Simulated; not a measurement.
# NbVC2 (R-3m): a series of runs

One crystal, NbVC2, is run at these levels: PBEsol; tasks: single point.

All numbers are computed with an electronic-structure code; they aren't measurements. Logs are shortened: lines on timing, memory, paths and dates and some standing lists are left out, and cuts for length are marked.

### 1 The structure

It takes space group R-3m (No. 166, trigonal). The conventional cell has a = 3.086 Å, b = 3.086 Å, c = 15.023 Å, α = 90.00°, β = 90.00°, γ = 120.00°. Nb (site symmetry -3m) has 6 C at 2.23 Å as nearest neighbours. Around V (site symmetry -3m) lie 6 C at 2.13 Å. C (site symmetry 3m) has 3 V at 2.13 Å and 3 Nb at 2.23 Å as nearest neighbours.

The cell comes from a database or a generator and needn't be the stable form of this composition.

### 2 Single point, PBEsol, collinear spin, ferromagnetic start

input.yaml

```yaml
crystal:
  lattice:
    - [1.5432317603, 0.8909852722, 5.0075023923]
    - [-1.5432317603, 0.8909852722, 5.0075023923]
    - [0.0, -1.7819705444, 5.0075023923]
  atoms:
    - { symbol: Nb, position: [0.0, 0.0, 0.0] }
    - { symbol: V, position: [0.5, 0.5, 0.5], spin: 2.5 }
    - { symbol: C, position: [0.244425, 0.244425, 0.244425] }
    - { symbol: C, position: [0.755575, 0.755575, 0.755575] }
hamiltonian:
  xc: pbesol
  pseudopotentials: { kind: paw }
magnetization:
  spin_polarized: true
  initial_magnetization: 2.5
  spin_locking: { lock_magnetization: hard }
kpoints:
  mp_grid: { grid: [8, 8, 8] }
scf:
  occupations: { method: fermi_dirac, width: 0.05 }
  lower_state_search: "off"
output:
  forces: true
  stress: true
  eigenvalues: true
```

Potentials or basis: built-in PAW.

Launch:

```bash
> dft run input.yaml --threads 2 --pin off --max-ram 5632MiB --backend cpu --events-out ev --progress --plain --runs-dir out
```

Output:

```text
Warning: output.stress: scf.convergence.dr2_threshold = 1e-7 eV (the SCF's general default) is looser than the 4e-10 eV advised for a printed stress (1e-10 eV for each atom of the cell: 4). What an SCF threshold leaves in a stress goes as its square root, and in the free energy as the threshold itself, and one threshold admits the most on a small cell: of the crystals measured, under no hybrid functional and no lock of the moments, on runs that ended without the residual-converged pass, on stresses that held no estimate of that error, the worst erred by over 100 MPa in a component at 1e-7 eV an atom and by under 5 at 1e-10. Set scf.convergence.dr2_threshold to 4e-10 eV or tighter. The threshold is an SCF's pass mark: one that does not reach it within its budget of iterations ends unconverged, or closes short of it on a stop that the run arms, and scf.convergence.dr2_threshold's page says what that costs each kind of run
Warning: RAYON_NUM_THREADS=2 ignored (pool sized by the plan → 2); use --threads N
basis.fft_grid_basis auto: the FFT boxes are laid along the combinations [[1, 0, -1], [0, 1, -1], [0, 0, 1]] of the cell's own vectors, 3.086, 3.086 and 5.315 Å long. The dense box has 24×24×36 points. Along the cell's own vectors, as sized, it would have 36×36×36, 2.25 times as many. Of the 12 symmetry operations that the crystal satisfies within crystal.symmetry.tolerance (time reversal apart; of a slab, those that keep its plane) the dense box along the cell's own vectors carries 12, and the one as laid loses 8 of those. basis.fft_grid_basis: typed keeps the cell's own vectors: state it where this run's energies or levels are differenced outside the engine with another run's, or held beside a run that keeps those vectors.
Engine: dft, aarch64-unknown-linux-gnu
Pseudopotentials: kind: paw
Pseudopotential: Nb, paw, valence charge 13, recommended cutoff 420 eV (normal), Nb.paw
Pseudopotential: V, paw, valence charge 13, recommended cutoff 420 eV (normal), V.paw
Pseudopotential: C, paw, valence charge 4, recommended cutoff 420 eV (normal), C.paw
Functional definition: PBEsol
  exchange = pbesol_x
  correlation = pbesol_c
Crystal: 4 atoms, lattice volume = 41.312 Å³
Basis set: ecut = 420 eV, 821 PW (Γ), FFT grids on a1−a3, a2−a3, a3, exchange–correlation on 48×48×72 points (8 copies of the dense FFT grid, shifted against one another)
Bands: 23, of which v1, the nominal top of the filled ones, is band 17 counted from 1 (16 counted from 0)
Symmetry: 12 space group operations
Space group: R-3m (ITA 166), of the structure as read, at distance tolerance 3.5e-5 Å
Magnetic group: BNS 166.97 (UNI 1327), of the structure as read, at distance tolerance 3.5e-5 Å
k-points: 65 of 512
Non-local potential: Nb, projectors of the file, l = 0: 3, l = 1: 2, l = 2: 2, l = 3: 1
Non-local potential: V, projectors of the file, l = 0: 3, l = 1: 2, l = 2: 3, l = 3: 1
Non-local potential: C, projectors of the file, l = 0: 2, l = 1: 2, l = 2: 1
PAW form: soft (Blöchl's): semilocal exchange-correlation on the pseudo side does not see the compensation charge
PAW frozen core: Nb, regenerated for the run's functional, and the local potential with it (the file was generated under x = pbe(κ = 0.804, μ = 0.2195149727645171), c = pbe(β = 0.06672455060314922))
PAW frozen core: V, regenerated for the run's functional, and the local potential with it (the file was generated under x = pbe(κ = 0.804, μ = 0.2195149727645171), c = pbe(β = 0.06672455060314922))
PAW frozen core: C, regenerated for the run's functional, and the local potential with it (the file was generated under x = pbe(κ = 0.804, μ = 0.2195149727645171), c = pbe(β = 0.06672455060314922))
PAW one-centre angular grid: Nb, 590 points (default); XC on 64 Gauss nodes
PAW one-centre angular grid: V, 590 points (default); XC on 64 Gauss nodes
PAW one-centre angular grid: C, 110 points (default); XC on 64 Gauss nodes
Initial density: superposition of atomic densities (chi_scale 0.1, normalization cell, long waves kept (reshape's long-wave potential 0.01 eV rms))
Starting moments: Σ|m| = 2.5 μB on 1 of 4 sites
Initial wavefunctions: pseudopotential atomic-orbital guess
Functional: x = pbesol(κ = 0.804, μ = 0.12345679012345678), c = pbesol(β = 0.046)
SCF iter   1: F=—  HF=-7877.409029 eV  |F-HF|=—  |Δ(HF+E_count)|=         —  Δρ=8.20e-2 (↑8.20e-2 ↓7.59e-2)  dr2=1.44e1  dr2_m=6.42e-1  M=2.500 μB ∫|m|=2.500 μB  β_m=0.30  ethr=3.10e-3  ⟨swp⟩=5.4  Hψ=11114  notcnv=0
preconditioner: auto → Kerker (q_TF=auto, 2.641 Å⁻¹)  [metal: Δε(μ)=0.007 eV  Ē_g=7.781 eV  σ=0.050 eV  W_gap=0.03  n_scr=16 (ndim 8)  ℏωp=24.5 eV  f_vac=0.000  D(μ)=2.99/eV (n_scr^D=28)]
spin=Collinear: Kerker preconditioning applied to the charge; magnetization (m = ρ↑ − ρ↓) channel mixes plain (no charge-response kernel on spin).
SCF iter   2: F=—  HF=-7875.524617 eV  |F-HF|=—  |Δ(HF+E_count)|=    1.88e0  Δρ=5.02e-2 (↑5.02e-2 ↓4.99e-2)  dr2=4.68e0  dr2_m=4.16e-1  M=2.500 μB ∫|m|=2.500 μB  β_m=0.51  ethr=3.10e-3  ⟨swp⟩=2.1  Hψ=5726  notcnv=0  defer=125
SCF iter   3: F=—  HF=-7874.888363 eV  |F-HF|=—  |Δ(HF+E_count)|=   6.36e-1  Δρ=3.74e-2 (↑3.74e-2 ↓1.39e-2)  dr2=5.55e-1  dr2_m=2.04e-1  M=2.500 μB ∫|m|=2.500 μB  β_m=0.75  ethr=3.10e-3  ⟨swp⟩=3.3  Hψ=6978  notcnv=0  defer=115
SCF iter   4: F=—  HF=-7874.950411 eV  |F-HF|=—  |Δ(HF+E_count)|=   6.20e-2  Δρ=2.28e-2 (↑2.28e-2 ↓1.59e-2)  dr2=9.13e-1  dr2_m=7.72e-3  M=2.500 μB ∫|m|=2.500 μB  β_m=0.62  ethr=1.63e-3  ⟨swp⟩=2.7  Hψ=6357  notcnv=0  defer=107
SCF iter   5: F=—  HF=-7874.883163 eV  |F-HF|=—  |Δ(HF+E_count)|=   6.72e-2  Δρ=3.58e-3 (↑3.58e-3 ↓3.13e-3)  dr2=3.12e-2  dr2_m=8.99e-4  M=2.500 μB ∫|m|=2.500 μB  β_m=0.63  ethr=1.63e-3  ⟨swp⟩=2.1  Hψ=4234  notcnv=0  defer=107
SCF iter   6: F=—  HF=-7874.879246 eV  |F-HF|=—  |Δ(HF+E_count)|=   3.92e-3  Δρ=7.00e-4 (↑6.34e-4 ↓7.00e-4)  dr2=8.04e-5  dr2_m=1.23e-4  M=2.500 μB ∫|m|=2.500 μB  β_m=0.82  ethr=9.18e-5  ⟨swp⟩=2.0  Hψ=4454  notcnv=0  defer=111
SCF iter   7: F=—  HF=-7874.879442 eV  |F-HF|=—  |Δ(HF+E_count)|=   1.96e-4  Δρ=1.72e-4 (↑1.72e-4 ↓8.63e-5)  dr2=1.51e-5  dr2_m=2.32e-6  M=2.500 μB ∫|m|=2.500 μB  β_m=0.81  ethr=2.37e-7  ⟨swp⟩=2.0  Hψ=5053  notcnv=0  defer=111
SCF iter   8: F=—  HF=-7874.879443 eV  |F-HF|=—  |Δ(HF+E_count)|=   3.59e-7  Δρ=1.11e-4 (↑1.11e-4 ↓3.65e-5)  dr2=1.12e-5  dr2_m=1.04e-6  M=2.500 μB ∫|m|=2.500 μB  β_m=0.91  ethr=4.43e-8  ⟨swp⟩=2.0  Hψ=3953  notcnv=0  defer=111
SCF iter   9: F=—  HF=-7874.879442 eV  |F-HF|=—  |Δ(HF+E_count)|=   3.74e-7  Δρ=3.89e-5 (↑3.89e-5 ↓1.49e-5)  dr2=1.52e-6  dr2_m=1.36e-7  M=2.500 μB ∫|m|=2.500 μB  β_m=0.88  ethr=3.28e-8  ⟨swp⟩=1.4  Hψ=2960  notcnv=0  defer=111
SCF iter  10: F=-7874.879442 eV  HF=-7874.879442 eV  |F-HF|=2.40e-8  |Δ(HF+E_count)|=   1.20e-7  Δρ=4.56e-6 (↑3.75e-6 ↓4.56e-6)  dr2=3.03e-8  dr2_m=1.27e-9  M=2.500 μB ∫|m|=2.500 μB  ethr=2.94e-10  ⟨swp⟩=5.6  Hψ=10869  notcnv=0
SCF 1 converged in 10 iterations: F = -7874.879442 eV  dr2 = 3.03e-8
SCF converged after 10 iterations
Stability checked in part: among states of this total moment the steps that led to this state did not find it unstable. No probe was made; neither looks for a lower state of another moment (fixed_total_moment; see scf.lower_state_search)
Magnetization: 2.5000 μB (18.2500 up, 15.7500 down)
Absolute magnetization: 2.5000 μB (∫|ρ↑−ρ↓|, with the PAW one-centre terms)
Spin contamination: 0.0073 ħ² per cell (⟨S²⟩ above its minimum at these occupations)
Per-site moments (μB) at R_I (Å): [(0.3224281504759327, 0.9186177763801037), (1.123501296955196, 0.8789188637414984), (0.17165147666613367, 0.8789188637414985), (0.17165147666613367, 0.8789188637414984)]
Free energy (F): -7874.879442 eV
Harris-Foulkes:  -7874.879442 eV  (|F-HF|=2.40e-8)
Internal energy: -7874.853271 eV  (E = F + TS)
E sigma→0 (E₀):  -7874.866356 eV
Entropy (-TS):   -0.026171 eV (-6.543 meV/atom)
Fermi energy:    16.917999 (↑ 18.206559, ↓ 15.629438) eV
--- Per-component energies (eV) ---
  E_band       = -157.288721
  E_kinetic    = 908.988373
  E_local      = -1703.814845  (includes V_loc(G=0)·N_el)
  E_nonlocal   = 128.636637
  E_hartree    = 662.468608
  E_xc         = -401.257314
  E_vxc        = -498.567976  (∫ρ·V_xc dr)
  E_paw        = -4293.261597  (= ΣΔE_a)
  E_vpaw       = -317.462019  (= ΣTr[D̂ρ^β])
  E_aug_tail   = 0.000292  (compensation charges beyond the density's cutoff)
  E_ewald      = -3176.994014
  E_core_change = 0.380589  (= ΣΔE_core)
  E_smearing   = -0.026171  (= −TS)
  E_closure    = -0.000000  (closes the sum)
  Σ components = -7874.879442   (vs F -7874.879442, Δ=0.00e0)
--- Forces (eV/Å), atoms counted from 1 ---
  atom   1  Nb     0.00000000     0.00000000    -0.00000000
  atom   2  V      0.00000000     0.00000000     0.00000000
  atom   3  C      0.00000000     0.00000000     0.44156960
  atom   4  C     -0.00000000    -0.00000000    -0.44156960
  max |Σ_I F_I| component: 5.55e-17 eV/Å
--- Stress (GPa, compression-positive) ---
       -1.274610       0.000000       0.000000
        0.000000      -1.274610       0.000000
        0.000000       0.000000      -5.538403
  P = ⅓ Tr σ = -2.6959 GPa (-26.959 kbar)
--- Band table (eV; the first three rows and the last of 130) ---
  k-point 0 ↑: bands = ["-47.2690", "-38.0693", "-21.3178", "-21.1346", "-21.1346", "-14.3370", "-13.8779", "-13.8779", "3.6821", "7.5116", "9.8854", "12.6623", "12.6623", "16.1184", "16.1184", "16.1401", "17.5069", "17.5069", "17.6105", "17.6105", "17.7278", "18.9547", "18.9547"]
  k-point 1 ↑: bands = ["-47.2655", "-38.0552", "-21.3115", "-21.1658", "-21.1418", "-14.3163", "-14.0009", "-13.9048", "4.0195", "7.2557", "10.2959", "12.7752", "12.8431", "15.0376", "15.4293", "15.6247", "16.2075", "17.2365", "18.1377", "18.4431", "18.7129", "19.2716", "19.9663"]
  k-point 2 ↑: bands = ["-47.2570", "-38.0210", "-21.2963", "-21.2406", "-21.1592", "-14.2908", "-14.2635", "-13.9691", "4.8837", "6.8390", "11.1286", "12.7889", "13.0951", "13.2427", "14.2842", "14.8106", "16.3401", "17.7681", "18.2890", "18.6444", "18.9747", "20.0900", "20.5017"]
  k-point 64 ↓: bands = ["-45.9420", "-37.7616", "-20.0607", "-19.7908", "-19.7908", "-14.0080", "-13.5320", "-13.5320", "5.4492", "5.5580", "13.2805", "13.7469", "14.2274", "14.2274", "14.6256", "14.6256", "18.2454", "18.2454", "18.4036", "18.4036", "19.2160", "19.4813", "22.3665"]
```

Run time: 3.8 s. Hardware: 2 threads of Arm Neoverse V2, shared host; peak memory 0.39 GiB.

What came out:

| Quantity | Value |
| --- | --- |
| Free energy | -7874.8794 eV |
| Pressure | -2.7 GPa |
| Largest force | 0.442 eV/Å |
| Net moment | 2.50 μB per cell |
| Absolute moment | 2.50 μB per cell |
| Site moments | Nb +0.32; V +1.12; C +0.17 μB |

Forces on the atoms (eV/Å):
```
Nb   0.000  0.000  0.000
V    0.000  0.000  0.000
C    0.000  0.000  0.442
C    0.000  0.000 -0.442
```

Stress tensor (GPa, compression positive):
```
-1.27  0.00  0.00
 0.00 -1.27  0.00
 0.00  0.00 -5.54
```

Caveat: the total moment is fixed, so each spin has its own Fermi level; the PAW data sets come from PBE, with cores solved anew for the run's functional, which leaves a small shift of forces and pressure; the thresholds are loose for stress.

### 3 Single point, PBEsol, collinear spin, ferromagnetic start

Changes to input.yaml since step 2:

```diff
@@ -7,3 +7,3 @@
     - { symbol: Nb, position: [0.0, 0.0, 0.0] }
-    - { symbol: V, position: [0.5, 0.5, 0.5], spin: 2.5 }
+    - { symbol: V, position: [0.5, 0.5, 0.5], spin: 3.0 }
     - { symbol: C, position: [0.244425, 0.244425, 0.244425] }
@@ -15,3 +15,3 @@
   spin_polarized: true
-  initial_magnetization: 2.5
+  initial_magnetization: 3.0
   spin_locking: { lock_magnetization: hard }
```

Potentials or basis: built-in PAW.

Launch:

```bash
> dft run input.yaml --threads 2 --pin off --max-ram 5632MiB --backend cpu --events-out ev --progress --plain --runs-dir out
```

Wall time 3.8 s (2 threads of Arm Neoverse V2, shared host); peak memory 0.39 GiB.

The run converged. Its results:

```
Free energy     : -7874.1717 eV
Pressure        : 1.3 GPa
Largest force   : 0.498 eV/Å
Net moment      : 3.00 μB per cell
Absolute moment : 3.00 μB per cell
Site moments    : Nb +0.38; V +1.28; C +0.24 μB
```

Forces on the atoms (eV/Å):
```
Nb   0.000  0.000  0.000
V    0.000  0.000  0.000
C    0.000  0.000  0.498
C    0.000  0.000 -0.498
```

Stress tensor (GPa, compression positive):
```
 3.01  0.00  0.00
 0.00  3.01  0.00
 0.00  0.00 -2.25
```

Caveat: the total moment is fixed, so each spin has its own Fermi level; the PAW data sets come from PBE, with cores solved anew for the run's functional, which leaves a small shift of forces and pressure; the thresholds are loose for stress.

### 4 Single point, PBEsol, collinear spin, ferromagnetic start

Changes to input.yaml since step 3:

```diff
@@ -7,3 +7,3 @@
     - { symbol: Nb, position: [0.0, 0.0, 0.0] }
-    - { symbol: V, position: [0.5, 0.5, 0.5], spin: 3.0 }
+    - { symbol: V, position: [0.5, 0.5, 0.5], spin: 4.0 }
     - { symbol: C, position: [0.244425, 0.244425, 0.244425] }
@@ -15,3 +15,3 @@
   spin_polarized: true
-  initial_magnetization: 3.0
+  initial_magnetization: 4.0
   spin_locking: { lock_magnetization: hard }
```

Launch:

```bash
> dft run input.yaml --threads 2 --pin off --max-ram 5632MiB --backend cpu --events-out ev --progress --plain --runs-dir out
```

It took 4.4 s on 2 threads of Arm Neoverse V2, shared host; peak memory 0.4 GiB.

Results (log left out):

```yaml
Free_energy: -7872.4553 eV
Pressure: 10.6 GPa
Largest_force: 0.699 eV/Å
Net_moment: 4.00 μB per cell
Absolute_moment: 4.00 μB per cell
Site_moments: Nb +0.49; V +1.59; C +0.38 μB
```

Forces in eV/Å, atoms in the order of the input:
```
Nb   0.000  0.000  0.000
V    0.000  0.000  0.000
C    0.000  0.000  0.699
C    0.000  0.000 -0.699
```

Stress tensor (GPa, compression positive):
```
13.01  0.00  0.00
 0.00 13.01  0.00
 0.00  0.00  5.82
```

Caveat: the total moment is fixed, so each spin has its own Fermi level; the PAW data sets come from PBE, with cores solved anew for the run's functional, which leaves a small shift of forces and pressure; the thresholds are loose for stress.

### 5 Overview

```tsv
fixed moment (μB)	pressure (GPa)	moment (μB)	largest force (eV/Å)
2.5	-2.7	2.50	0.44
3.0	1.3	3.00	0.50
4.0	10.6	4.00	0.70
```

Alike in all rows: task single point; level PBEsol; potentials or basis built-in PAW; spin collinear, ferromagnetic start; cell as given; k mesh 8 × 8 × 8; cutoff (eV) 420; smearing fermi-dirac 0.05 eV.

Caveats: the total moment is fixed, so each spin has its own Fermi level; the PAW data sets come from PBE, with cores solved anew for the run's functional, which leaves a small shift of forces and pressure; the thresholds are loose for stress.

Absolute energies hang on the potentials; compare differences alone.
